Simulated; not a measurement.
# BeCl: a trial structure relaxed, part 2 of 2

Where does this trial cell of BeCl go when cell and atoms are let free?

DFT PBE, scalar-relativistic, plane waves, PAW. Earlier steps stand in the parts before.

### 4 Relaxation repeated from the relaxed cell

File input.yaml:

```yaml
crystal:
  lattice:
    - [0.0, 2.5358305636, 2.5358305636]
    - [2.5358305636, 0.0, 2.5358305636]
    - [2.5358305636, 2.5358305636, 0.0]
  atoms:
    - { symbol: Be, position: [0.5, 0.5, 0.5] }
    - { symbol: Cl, position: [0.0, 0.0, 0.0] }
basis:
  ecutwfc: 420
kpoints:
  mp_grid: { grid: [18, 18, 18] }
hamiltonian:
  xc: pbe
scf:
  occupations: { method: gaussian, width: 0.1 }
output:
  forces: true
  stress: true
  eigenvalues: true
relax:
  adjacent_minimum: "off"
  f_tol: 0.01
  max_steps: 80
  cell: { stress_tol: 0.05 }
```

Command:

```sh
dft run input.yaml --threads 1 --pin off --max-ram 2560MiB --backend cpu --events-out ev --progress --plain --runs-dir out
```

What it wrote (excerpt; [...] marks lines left out):

```text
Warning: RAYON_NUM_THREADS=1 ignored (pool sized by the plan → 1); use --threads N
[...]
Pseudopotentials: kind: paw
Pseudopotential: Be, paw, valence charge 2, recommended cutoff 420 eV (normal), Be.paw
Pseudopotential: Cl, paw, valence charge 7, recommended cutoff 420 eV (normal), Cl.paw
Functional definition: PBE
[...]
Crystal: 2 atoms, lattice volume = 32.613 Å³
Basis set: ecut = 420 eV, 609 PW (Γ), exchange–correlation on 48×48×48 points (8 copies of the dense FFT grid, shifted against one another)
Bands: 9, of which v1, the nominal top of the filled ones, is band 5 counted from 1 (4 counted from 0)
Symmetry: 48 space group operations
Space group: Fm-3m (ITA 225), of the structure as read, at distance tolerance 3.2e-5 Å
k-points: 195 of 5832
[...]
SCF iter   1: F=—  HF=-1171.346081 eV  |F-HF|=—  |Δ(HF+E_count)|=         —  Δρ=3.75e-3  dr2=7.02e-3  ethr=1.77e-3  ⟨swp⟩=6.1  Hψ=13177  notcnv=0
[...]
Fermi energy:    7.596611 eV
[...]
--- Forces (eV/Å), atoms counted from 1 ---
  atom   1  Be     0.00000000    -0.00000000    -0.00000000
  atom   2  Cl    -0.00000000     0.00000000    -0.00000000
[...]
--- Stress (GPa, compression-positive) ---
       -0.002587       0.000000      -0.000000
       -0.000000      -0.002587       0.000000
        0.000000      -0.000000      -0.002587
  P = ⅓ Tr σ = -0.0026 GPa (-0.026 kbar)
--- Band table (eV; the first three rows and the last of 195) ---
  k-point 0: bands = ["-11.5425", "2.0799", "2.0799", "2.0799", "5.5281", "12.8489", "12.8489", "12.8489", "13.7582"]
[...]
--- Relaxed structure (1 steps of the walk, 1 accepted, 1 SCFs on fresh bases) ---
  F+E_penalty+E_count = -1171.34438356 eV   max|allowed force component| = 6.409e-31 eV/Å   (the final SCF, on the basis selected at the relaxed cell)
  cell:  # Å, volume = 32.6130 Å³
    - [0.0, 2.5358305636, 2.5358305636]
    - [2.5358305636, 0.0, 2.5358305636]
    - [2.5358305636, 2.5358305636, 0.0]
  atoms:
    - { symbol: Be, position: [0.5, 0.5, 0.5] }
    - { symbol: Cl, position: [0.0, 0.0, 0.0] }
```

Run time: 7.5 s. Hardware: 1 thread of Arm Neoverse V1, shared host; peak memory 0.34 GiB.

The steps of the relaxation:

| step | E - E(step 1) (eV/cell) | largest force component (eV/Å) | pressure (GPa) | volume (Å³) |
| --- | --- | --- | --- | --- |
| 1 | 0.0000 | 0.0000 | 0.00 | 32.61 |
| 2 | 0.0000 | 0.0000 | 0.00 | 32.61 |

Step 1 is the start. Step 2 repeats the geometry before it on a plane-wave basis chosen anew for that cell, so its energy need not be comparable with the rows above.

Lengths and angles in the start's conventional setting:

|  | before | after | change |
| --- | --- | --- | --- |
| a (Å) | 5.072 | 5.072 | 0.0 % |
| b (Å) | 5.072 | 5.072 | 0.0 % |
| c (Å) | 5.072 | 5.072 | 0.0 % |
| volume (Å³/atom) | 16.31 | 16.31 | 0.0 % |
| shortest distance (Å) | 2.536 | 2.536 | 0.0 % |
| space group (0.01 Å) | Fm-3m | Fm-3m | same |

The run keeps the 48 symmetry operations of the start, so it could not have lowered the symmetry.

### 5 Results

This closing draws on all 2 parts. Changes of volume or cell count from the first structure of part 1.

| quantity | value |
| --- | --- |
| symmetry at the end (tolerance 0.05 Å) | space group Fm-3m (No. 225) |
| conventional cell | a = 5.072 Å, b = 5.072 Å, c = 5.072 Å, α = 90.00°, β = 90.00°, γ = 90.00° |
| volume | 16.31 Å³/atom |
| energy over the elements (uncorrected; H, N, O, F and Cl as molecules) | +0.43 eV/atom |
| gap on the mesh | none (metal) |

What this shows: The space group Fm-3m (No. 225) is kept, and the volume per atom shrinks by 12.6 % from the first guess. With a positive formation energy it can't be a ground state. No finished test with a distortion of lower symmetry is shown, so the end may be a saddle point. The final runs have no spin polarisation, so no magnetic state was tried and one may lie lower.
